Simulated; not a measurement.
**Hf3N4: a trial structure relaxed**

Where does Hf3N4 go from the start given, structure listed in a database for this formula (Pnma, No. 62)?

Method: DFT PBE, scalar-relativistic, plane waves, PAW.

## (1) The structure to begin with

The structure is orthorhombic, space group Pnma (No. 62). Conventional cell: a = 9.757 Å, b = 3.226 Å, c = 10.659 Å, α = 90.00°, β = 90.00°, γ = 90.00°. Around Hf (site symmetry m) lie 6 N at 2.08 to 2.35 Å. Around Hf (site symmetry m) lie 4 N at 2.08 to 2.16 Å. Around Hf (site symmetry m) lie 6 N at 2.07 to 2.29 Å. Around N (site symmetry m) lie 4 Hf at 2.08 to 2.29 Å. Around N (site symmetry m) lie 4 Hf at 2.07 to 2.15 Å. N (site symmetry m) is surrounded by 5 Hf at 2.28 to 2.35 Å. N (site symmetry m) is surrounded by 3 Hf at 2.11 to 2.19 Å.

As a file:

```
Hf N
1.0
     9.75733    0.00000    0.00000
     0.00000    3.22584    0.00000
     0.00000    0.00000   10.65892
Hf N
12 16
Direct
  0.06942 0.75000 0.87533
  0.10602 0.75000 0.40677
  0.22710 0.75000 0.14655
  0.27290 0.25000 0.64655
  0.39398 0.25000 0.90677
  0.43058 0.25000 0.37533
  0.56942 0.75000 0.62467
  0.60602 0.75000 0.09323
  0.72710 0.75000 0.35345
  0.77290 0.25000 0.85345
  0.89398 0.25000 0.59323
  0.93058 0.25000 0.12467
  0.00854 0.75000 0.22461
  0.10346 0.25000 0.52968
  0.14120 0.25000 0.01793
  0.23856 0.25000 0.28520
  0.26144 0.75000 0.78520
  0.35880 0.75000 0.51793
  0.39654 0.75000 0.02968
  0.49146 0.25000 0.72461
  0.50854 0.75000 0.27539
  0.60346 0.25000 0.97032
  0.64120 0.25000 0.48207
  0.73856 0.25000 0.21480
  0.76144 0.75000 0.71480
  0.85880 0.75000 0.98207
  0.89654 0.75000 0.47032
  0.99146 0.25000 0.77539
```

## (2) Probe: one point at the start

File input.yaml:

```yaml
crystal:
  lattice:
    - [9.75732786, 0.0, 0.0]
    - [0.0, 3.22583835, 0.0]
    - [0.0, 0.0, 10.65892137]
  atoms:
    - { symbol: Hf, position: [0.06941974, 0.75, 0.8753269] }
    - { symbol: Hf, position: [0.10602315, 0.75, 0.4067738] }
    - { symbol: Hf, position: [0.22710293, 0.75, 0.146554] }
    - { symbol: Hf, position: [0.27289707, 0.25, 0.646554] }
    - { symbol: Hf, position: [0.39397685, 0.25, 0.9067738] }
    - { symbol: Hf, position: [0.43058026, 0.25, 0.3753269] }
    - { symbol: Hf, position: [0.56941974, 0.75, 0.6246731] }
    - { symbol: Hf, position: [0.60602315, 0.75, 0.0932262] }
    - { symbol: Hf, position: [0.72710293, 0.75, 0.353446] }
    - { symbol: Hf, position: [0.77289707, 0.25, 0.853446] }
    - { symbol: Hf, position: [0.89397685, 0.25, 0.5932262] }
    - { symbol: Hf, position: [0.93058026, 0.25, 0.1246731] }
    - { symbol: "N", position: [0.00854063, 0.75, 0.22460874] }
    - { symbol: "N", position: [0.10346002, 0.25, 0.52967671] }
    - { symbol: "N", position: [0.1411965, 0.25, 0.01793475] }
    - { symbol: "N", position: [0.23856265, 0.25, 0.28520134] }
    - { symbol: "N", position: [0.26143735, 0.75, 0.78520134] }
    - { symbol: "N", position: [0.3588035, 0.75, 0.51793475] }
    - { symbol: "N", position: [0.39653998, 0.75, 0.02967671] }
    - { symbol: "N", position: [0.49145937, 0.25, 0.72460874] }
    - { symbol: "N", position: [0.50854063, 0.75, 0.27539126] }
    - { symbol: "N", position: [0.60346002, 0.25, 0.97032329] }
    - { symbol: "N", position: [0.6411965, 0.25, 0.48206525] }
    - { symbol: "N", position: [0.73856265, 0.25, 0.21479866] }
    - { symbol: "N", position: [0.76143735, 0.75, 0.71479866] }
    - { symbol: "N", position: [0.8588035, 0.75, 0.98206525] }
    - { symbol: "N", position: [0.89653998, 0.75, 0.47032329] }
    - { symbol: "N", position: [0.99145937, 0.25, 0.77539126] }
basis:
  ecutwfc: 420
kpoints:
  mp_grid: { grid: [2, 6, 2] }
hamiltonian:
  xc: pbe
scf:
  occupations: { method: gaussian, width: 0.1 }
  lower_state_search: "off"
output:
  forces: true
  stress: true
  eigenvalues: true
```

Launch:

```bash
$ dft run input.yaml --threads 4 --pin off --max-ram 10240MiB --backend cpu --events-out ev --progress --plain --runs-dir out
```

Output (excerpt; [...] marks lines left out):

```text
[...]
SCF converged after 9 iterations
Free energy (F): -194844.636574 eV
[...]
E sigma→0 (E₀):  -194844.636574 eV
Fermi energy:    19.006876 eV
[...]
--- Forces (eV/Å), atoms counted from 1 ---
  atom   1  Hf     0.03855903    -0.00000000     0.16193212
  atom   2  Hf     0.20192950     0.00000000    -0.09457690
  atom   3  Hf     0.04199882     0.00000000    -0.01906176
  atom   4  Hf    -0.04199882     0.00000000    -0.01906176
  atom   5  Hf    -0.20192950     0.00000000    -0.09457690
  atom   6  Hf    -0.03855903     0.00000000     0.16193212
  atom   7  Hf     0.03855903     0.00000000    -0.16193212
  atom   8  Hf     0.20192950     0.00000000     0.09457690
[...]
--- Stress (GPa, compression-positive) ---
        5.828694       0.000000       0.000000
        0.000000       6.396430       0.000000
        0.000000       0.000000       6.356428
  P = ⅓ Tr σ = 6.1939 GPa (61.939 kbar)
--- Band table (eV; the first three rows and the last of 16) ---
[...]
```

Wall time 28 s (4 threads of Intel Xeon Platinum 8259CL at 2.50GHz (Skylake/Cascade Lake), shared host); peak memory 2.2 GiB.

Read-out: pressure 6.2 GPa, largest force 0.22 eV/Å, gap on this mesh 1.03 eV. Stress or forces are large, so a loose relaxation on a coarse mesh comes first.

## (3) Coarse relaxation

Changes to input.yaml since step 2:

```diff
@@ -47 +47,6 @@
   eigenvalues: true
+relax:
+  adjacent_minimum: "off"
+  f_tol: 0.04
+  max_steps: 70
+  cell: { stress_tol: 0.4 }
```

Launch:

```bash
$ dft run input.yaml --threads 4 --pin off --max-ram 10240MiB --backend cpu --events-out ev --progress --plain --runs-dir out
```

Output:

```text
Warning: RAYON_NUM_THREADS=4 ignored (pool sized by the plan → 4); use --threads N
Engine: dft, x86_64-unknown-linux-gnu
Pseudopotentials: kind: paw
Pseudopotential: Hf, paw, valence charge 26, recommended cutoff 420 eV (normal), Hf.paw
Pseudopotential: N, paw, valence charge 5, recommended cutoff 420 eV (normal), N.paw
Functional definition: PBE
  parameter kappa = 0.804
  parameter beta = 0.06672455060314922
  exchange = pbe_x(kappa = kappa, mu = beta*pi^2/3)
  correlation = pbe_c(beta = beta)
Crystal: 28 atoms, lattice volume = 335.496 Å³
Basis set: ecut = 420 eV, 6581 PW (Γ), exchange–correlation on 144×48×144 points (8 copies of the dense FFT grid, shifted against one another)
Bands: 236, of which v1, the nominal top of the filled ones, is band 196 counted from 1 (195 counted from 0)
Symmetry: 8 space group operations
Space group: Pnma (ITA 62), of the structure as read, at distance tolerance 6.9e-5 Å
k-points: 16 of 24
Non-local potential: Hf, projectors of the file, l = 0: 3, l = 1: 2, l = 2: 2, l = 3: 3
Non-local potential: N, projectors of the file, l = 0: 2, l = 1: 2, l = 2: 1
PAW form: soft (Blöchl's): semilocal exchange-correlation on the pseudo side does not see the compensation charge
PAW one-centre angular grid: Hf, 590 points (default); XC on 64 Gauss nodes
PAW one-centre angular grid: N, 110 points (default); XC on 64 Gauss nodes
Initial density: superposition of atomic densities (neutral atoms: chi_scale 0, normalization atom), corrected by the library's trained network
Initial wavefunctions: pseudopotential atomic-orbital guess
Functional: x = pbe(κ = 0.804, μ = 0.2195149727645171), c = pbe(β = 0.06672455060314922)
SCF iter   1: F=—  HF=-194844.671366 eV  |F-HF|=—  |Δ(HF+E_count)|=         —  Δρ=5.27e-3  dr2=2.15e-1  ethr=1.77e-3  ⟨swp⟩=4.2  Hψ=11267  notcnv=0  defer=139
preconditioner: auto → Resta (q_TF=auto, 2.800 Å⁻¹)  ε∞=5.9  [insulator: Δε(μ)=1.056 eV  Ē_g=17.514 eV  σ=0.100 eV  W_gap=1.00  n_scr=130 (ndim 8)  ℏωp=38.9 eV  f_vac=0.015  D(μ)=0.00/eV (n_scr^D=0)  ε∞_Penn≈5.9]
SCF iter   2: F=—  HF=-194844.639014 eV  |F-HF|=—  |Δ(HF+E_count)|=   3.24e-2  Δρ=2.42e-3  dr2=2.28e-2  ethr=5.50e-5  ⟨swp⟩=2.1  Hψ=6533  notcnv=0  defer=175
SCF iter   3: F=—  HF=-194844.636653 eV  |F-HF|=—  |Δ(HF+E_count)|=   2.36e-3  Δρ=1.08e-3  dr2=5.67e-3  ethr=5.82e-6  ⟨swp⟩=2.0  Hψ=4583  notcnv=0  defer=175
SCF iter   4: F=—  HF=-194844.636145 eV  |F-HF|=—  |Δ(HF+E_count)|=   5.08e-4  Δρ=3.16e-4  dr2=3.39e-4  ethr=1.45e-6  ⟨swp⟩=2.1  Hψ=5874  notcnv=0  defer=175
SCF iter   5: F=—  HF=-194844.636090 eV  |F-HF|=—  |Δ(HF+E_count)|=   5.50e-5  Δρ=1.31e-4  dr2=5.60e-5  ethr=8.65e-8  ⟨swp⟩=2.0  Hψ=6365  notcnv=0  defer=175
SCF iter   6: F=—  HF=-194844.636572 eV  |F-HF|=—  |Δ(HF+E_count)|=   4.83e-4  Δρ=5.66e-5  dr2=8.85e-6  ethr=1.43e-8  ⟨swp⟩=2.0  Hψ=6439  notcnv=0  defer=231
SCF iter   7: F=—  HF=-194844.636574 eV  |F-HF|=—  |Δ(HF+E_count)|=   1.61e-6  Δρ=3.03e-5  dr2=2.64e-6  ethr=2.26e-9  ⟨swp⟩=2.0  Hψ=6367  notcnv=0  defer=231
SCF iter   8: F=—  HF=-194844.636574 eV  |F-HF|=—  |Δ(HF+E_count)|=   8.84e-8  Δρ=6.94e-6  dr2=1.28e-7  ethr=6.75e-10  ⟨swp⟩=2.0  Hψ=5599  notcnv=0  defer=231
SCF iter   9: F=-194844.636574 eV  HF=-194844.636574 eV  |F-HF|=2.04e-10  |Δ(HF+E_count)|=   2.74e-8  Δρ=1.56e-6  dr2=8.43e-9  ethr=2.55e-11  ⟨swp⟩=11.4  Hψ=18378  notcnv=0
SCF 1 converged in 9 iterations: F = -194844.636574 eV  dr2 = 8.43e-9
relax step   1: F+E_penalty+E_count = -194844.63657388 eV  Δ(F+E_penalty+E_count) = +0.000e0 eV  max|allowed force component| = 2.019e-1 eV/Å  Δτ_max = 0.0000 Å  P = +6.194 GPa  Ω = 335.496 Å³  (9 SCF iters, dr2 threshold 1.00e-7 eV, accepted)
[... 15 lines left out ...]
relax step   2: F+E_penalty+E_count = -194844.71026143 eV  Δ(F+E_penalty+E_count) = -7.369e-2 eV  max|allowed force component| = 2.158e-1 eV/Å  Δτ_max = 0.0135 Å  P = -2.698 GPa  Ω = 348.092 Å³  energy of the carried Pulay correction = -4.038e-2 eV  (8 SCF iters, dr2 threshold 2.80e-6 eV, accepted)
[... 11 lines left out ...]
relax step   3: F+E_penalty+E_count = -194844.76321270 eV  Δ(F+E_penalty+E_count) = -5.295e-2 eV  max|allowed force component| = 6.435e-2 eV/Å  Δτ_max = 0.0123 Å  P = -0.186 GPa  Ω = 344.055 Å³  energy of the carried Pulay correction = -2.760e-2 eV  (6 SCF iters, dr2 threshold 2.80e-6 eV, accepted)
[... 11 lines left out ...]
relax step   4: F+E_penalty+E_count = -194844.76783596 eV  Δ(F+E_penalty+E_count) = -4.623e-3 eV  max|allowed force component| = 3.071e-2 eV/Å  Δτ_max = 0.0067 Å  P = +0.195 GPa  Ω = 343.488 Å³  energy of the carried Pulay correction = -2.580e-2 eV  (6 SCF iters, dr2 threshold 9.53e-7 eV, accepted)
[... 10 lines left out ...]
relax step   5: F+E_penalty+E_count = -194844.76872999 eV  Δ(F+E_penalty+E_count) = -8.940e-4 eV  max|allowed force component| = 1.963e-2 eV/Å  Δτ_max = 0.0046 Å  P = +0.000 GPa  Ω = 343.778 Å³  energy of the carried Pulay correction = -2.672e-2 eV  (5 SCF iters, dr2 threshold 5.21e-7 eV, accepted)
[... 9 lines left out ...]
relax step   6: F+E_penalty+E_count = -194844.79951702 eV  Δ(F+E_penalty+E_count) = -3.079e-2 eV  max|allowed force component| = 1.943e-2 eV/Å  Δτ_max = 0.0000 Å  P = +0.123 GPa  Ω = 343.778 Å³  stress off target by 1.62e-1 GPa  SCF on the basis re-selected at this cell (its energy is not comparable with the rows above)  (5 SCF iters)
basis re-selected at this cell: Δ(F+E_penalty+E_count) = -3.079e-2 eV, ΔP = +0.123 GPa vs the last step (what re-selecting the basis moved, of the pressure what is left beyond the Pulay correction that the steps carried, after the strain that the cell walked since its last selection, with what the two solves' SCF thresholds leave and, on support functions, any second-order correction that the steps lacked; it is no measure of the basis error at this ecutwfc). This SCF's stress stands 1.62e-1 GPa from its target on what of the cell is left free (relax.cell.stress_tol is 4.00e-1 GPa) and its largest allowed force component is 1.94e-2 eV/Å (relax.f_tol is 4.00e-2 eV/Å): within both
SCF converged after 5 iterations
Free energy (F): -194844.799517 eV
Harris-Foulkes:  -194844.799517 eV  (|F-HF|=6.52e-9)
Internal energy: -194844.799517 eV  (E = F + TS)
E sigma→0 (E₀):  -194844.799517 eV
Fermi energy:    18.478963 eV
--- Per-component energies (eV) ---
  E_band       = 802.602986
  E_kinetic    = 7153.816754
  E_local      = -64859.748770  (includes V_loc(G=0)·N_el)
  E_nonlocal   = -14190.778376
  E_hartree    = 30173.387562
  E_xc         = -4568.097211
  E_vxc        = -4425.018605  (∫ρ·V_xc dr)
  E_paw        = -85164.792437  (= ΣΔE_a)
  E_vpaw       = 16777.545241  (= ΣTr[D̂ρ^β])
  E_aug_tail   = 0.001524  (compensation charges beyond the density's cutoff)
  E_ewald      = -63388.588563
  E_smearing   = -0.000000  (= −TS)
  E_closure    = 0.000000  (closes the sum)
  Σ components = -194844.799517   (vs F -194844.799517, Δ=0.00e0)
--- Forces (eV/Å), atoms counted from 1 ---
  atom   1  Hf     0.00068650     0.00000000     0.00723989
  atom   2  Hf    -0.00095691    -0.00000000     0.00046898
  atom   3  Hf    -0.00894150    -0.00000000     0.00481284
  atom   4  Hf     0.00894150     0.00000000     0.00481284
  atom   5  Hf     0.00095691     0.00000000     0.00046898
  atom   6  Hf    -0.00068650    -0.00000000     0.00723989
  atom   7  Hf     0.00068650     0.00000000    -0.00723989
  atom   8  Hf    -0.00095691    -0.00000000    -0.00046898
  atom   9  Hf    -0.00894150    -0.00000000    -0.00481284
  atom  10  Hf     0.00894150     0.00000000    -0.00481284
  atom  11  Hf     0.00095691     0.00000000    -0.00046898
  atom  12  Hf    -0.00068650    -0.00000000    -0.00723989
  atom  13  N     -0.00494600     0.00000000    -0.00502166
  atom  14  N     -0.00159250    -0.00000000    -0.01943028
  atom  15  N      0.00060078     0.00000000     0.00360615
  atom  16  N      0.00992599    -0.00000000    -0.00517501
  atom  17  N     -0.00992599     0.00000000    -0.00517501
  atom  18  N     -0.00060078     0.00000000     0.00360615
  atom  19  N      0.00159250     0.00000000    -0.01943028
  atom  20  N      0.00494600     0.00000000    -0.00502166
  atom  21  N     -0.00494600    -0.00000000     0.00502166
  atom  22  N     -0.00159250    -0.00000000     0.01943028
  atom  23  N      0.00060078    -0.00000000    -0.00360615
  atom  24  N      0.00992599    -0.00000000     0.00517501
  atom  25  N     -0.00992599     0.00000000     0.00517501
  atom  26  N     -0.00060078    -0.00000000    -0.00360615
  atom  27  N      0.00159250     0.00000000     0.01943028
  atom  28  N      0.00494600    -0.00000000     0.00502166
  max |Σ_I F_I| component: 1.04e-17 eV/Å
--- Stress (GPa, compression-positive) ---
        0.162324       0.000000       0.000000
        0.000000       0.055636       0.000000
        0.000000       0.000000       0.152106
  P = ⅓ Tr σ = 0.1234 GPa (1.234 kbar)
--- Band table (eV; the first three rows and the last of 16) ---
  k-point 0: bands = ["-43.5432", "-43.5425", "-43.5419", "-43.5419", "-43.3810", "-43.3801", "-43.3678", "-43.3671", "-43.2483", "-43.2480", "-43.2408", "-43.2407", "-12.5708", "-12.4867", "-12.4747", "-12.4606", "-12.4301", "-12.4270", "-12.3554", "-12.3525", "-12.2391", "-12.2178", "-12.1897", "-12.1549", "-12.1360", "-12.0866", "-12.0844", "-12.0712", "-12.0643", "-12.0643", "-12.0559", "-11.9944", "-11.9905", "-11.9881", "-11.9879", "-11.9848", "-11.9716", "-11.9683", "-11.9674", "-11.9365", "-11.9265", "-11.9162", "-11.9110", "-11.8857", "-11.8037", "-11.7973", "-11.7724", "-11.7692", "2.8790", "3.8032", "3.9069", "3.9299", "4.0541", "4.3242", "4.3314", "4.3806", "4.6382", "4.6769", "5.0324", "5.0382", "5.0555", "5.1458", "5.2957", "5.3049", "6.5351", "6.5363", "6.5365", "6.5369", "6.5471", "6.5473", "6.5475", "6.5476", "6.5504", "6.5510", "6.5515", "6.5516", "6.5620", "6.5621", "6.5624", "6.5624", "6.5769", "6.5800", "6.5853", "6.5951", "6.5999", "6.6001", "6.6013", "6.6016", "6.6185", "6.6263", "6.6270", "6.6303", "6.6911", "6.6912", "6.7029", "6.7040", "6.7041", "6.7078", "6.7166", "6.7168", "6.7170", "6.7176", "6.7223", "6.7226", "6.7285", "6.7301", "6.7335", "6.7369", "6.7373", "6.7380", "6.7443", "6.7473", "6.7499", "6.7501", "6.7555", "6.7571", "6.7890", "6.7963", "6.8393", "6.8433", "6.8525", "6.8527", "6.8530", "6.8550", "6.8570", "6.8599", "6.8630", "6.8638", "6.8660", "6.8676", "6.8676", "6.8705", "6.8766", "6.8767", "6.8826", "6.8830", "6.8938", "6.8940", "6.8997", "6.9004", "6.9069", "6.9072", "6.9297", "6.9375", "6.9967", "7.0307", "7.0519", "7.0989", "11.9189", "12.3345", "12.7928", "12.7998", "13.1721", "13.2342", "13.3834", "13.5003", "13.6113", "13.8396", "13.9003", "13.9449", "14.0493", "14.1279", "14.1574", "14.3252", "14.4511", "14.5127", "14.5202", "14.6902", "14.7102", "14.7864", "14.7881", "14.8937", "14.9438", "15.0780", "15.0951", "15.2784", "15.3096", "15.3290", "15.8315", "15.8751", "15.9375", "15.9458", "15.9823", "16.1224", "16.1227", "16.1373", "16.2444", "16.4675", "17.0417", "17.1159", "17.2727", "17.3422", "17.4631", "17.5276", "17.5840", "17.9837", "18.9743", "19.3880", "19.5998", "19.8130", "20.1258", "20.7445", "21.0960", "21.1462", "21.4087", "21.5955", "21.6593", "21.7384", "21.7404", "21.7808", "21.8294", "22.1553", "22.1954", "22.2240", "22.4001", "22.5120", "22.5272", "22.5994", "22.6511", "22.8419", "22.9638", "22.9835", "23.0014", "23.0122", "23.0158", "23.0454", "23.0584", "23.1357", "23.3732", "23.5726", "23.6111", "23.6133", "23.6931", "23.9623", "24.1784", "24.4190"]
[... 3 lines left out ...]
--- Relaxed structure (5 steps of the walk, 5 accepted, 1 SCFs on fresh bases) ---
  F+E_penalty+E_count = -194844.79951702 eV   max|allowed force component| = 1.943e-2 eV/Å   (the final SCF, on the basis selected at the relaxed cell)
  cell:  # Å, volume = 343.7781 Å³
    - [9.849408087011694, 0.0, 0.0]
    - [0.0, 3.250517994056711, 0.0]
    - [0.0, 0.0, 10.737803413310374]
  atoms:
    - { symbol: Hf, position: [0.06976772524493852, 0.7500000000000002, 0.874923907894452] }
    - { symbol: Hf, position: [0.10643674839458368, 0.7500000000000002, 0.4069006483297239] }
    - { symbol: Hf, position: [0.22674183898612746, 0.7500000000000002, 0.14589149486842284] }
    - { symbol: Hf, position: [0.2732581610138727, 0.25000000000000006, 0.6458914948684228] }
    - { symbol: Hf, position: [0.39356325160541644, 0.25000000000000006, 0.9069006483297241] }
    - { symbol: Hf, position: [0.43023227475506154, 0.25000000000000006, 0.3749239078944518] }
    - { symbol: Hf, position: [0.5697677252449387, 0.7500000000000002, 0.625076092105548] }
    - { symbol: Hf, position: [0.6064367483945837, 0.7500000000000002, 0.09309935167027604] }
    - { symbol: Hf, position: [0.7267418389861274, 0.7500000000000002, 0.35410850513157716] }
    - { symbol: Hf, position: [0.7732581610138728, 0.25000000000000006, 0.8541085051315769] }
    - { symbol: Hf, position: [0.8935632516054166, 0.25000000000000006, 0.593099351670276] }
    - { symbol: Hf, position: [0.9302322747550616, 0.25000000000000006, 0.12507609210554818] }
    - { symbol: N, position: [0.00867134586337987, 0.7500000000000002, 0.22474422641374883] }
    - { symbol: N, position: [0.10316932887468164, 0.25000000000000006, 0.5300318350007532] }
    - { symbol: N, position: [0.14160638709289158, 0.25000000000000006, 0.017486964760774857] }
    - { symbol: N, position: [0.23842542005658074, 0.25000000000000006, 0.2850199854803254] }
    - { symbol: N, position: [0.26157457994341937, 0.7500000000000002, 0.7850199854803253] }
    - { symbol: N, position: [0.35839361290710847, 0.7500000000000002, 0.5174869647607748] }
    - { symbol: N, position: [0.39683067112531845, 0.7500000000000002, 0.03003183500075314] }
    - { symbol: N, position: [0.4913286541366202, 0.25000000000000006, 0.7247442264137488] }
    - { symbol: N, position: [0.5086713458633801, 0.7500000000000002, 0.2752557735862512] }
    - { symbol: N, position: [0.6031693288746818, 0.25000000000000006, 0.9699681649992468] }
    - { symbol: N, position: [0.6416063870928916, 0.25000000000000006, 0.48251303523922523] }
    - { symbol: N, position: [0.7384254200565807, 0.25000000000000006, 0.21498001451967466] }
    - { symbol: N, position: [0.7615745799434195, 0.7500000000000002, 0.7149800145196747] }
    - { symbol: N, position: [0.8583936129071087, 0.7500000000000002, 0.9825130352392253] }
    - { symbol: N, position: [0.8968306711253187, 0.7500000000000002, 0.46996816499924693] }
    - { symbol: N, position: [0.9913286541366204, 0.25000000000000006, 0.775255773586251] }
```

It took 2.4 min on 4 threads of Intel Xeon Platinum 8259CL at 2.50GHz (Skylake/Cascade Lake), shared host; peak memory 2.3 GiB.

The steps of the relaxation:

```
step  E - E(step 1) (eV/cell)  largest force component (eV/Å)  pressure (GPa)  volume (Å³)
   1                   0.0000                          0.2019            6.19       335.50
   2                  -0.0737                          0.2158           -2.70       348.09
   3                  -0.1266                          0.0644           -0.19       344.05
   4                  -0.1313                          0.0307            0.19       343.49
   5                  -0.1322                          0.0196            0.00       343.78
   6                  -0.1629                          0.0194            0.12       343.78
```

Step 1 is the start. Step 6 repeats the geometry before it on a plane-wave basis chosen anew for that cell, so its energy need not be comparable with the rows above.

|  | before | after | change |
| --- | --- | --- | --- |
| a (Å) | 9.757 | 9.849 | +0.9 % |
| b (Å) | 3.226 | 3.251 | +0.8 % |
| c (Å) | 10.659 | 10.738 | +0.7 % |
| volume (Å³/atom) | 11.98 | 12.28 | +2.5 % |
| shortest distance (Å) | 2.070 | 2.087 | +0.8 % |
| space group (0.01 Å) | Pnma | Pnma | same |

Forces and stress were held to the start's 8 operations: a distortion of lower symmetry was not tested.

(Continued in part 2 of 2.)
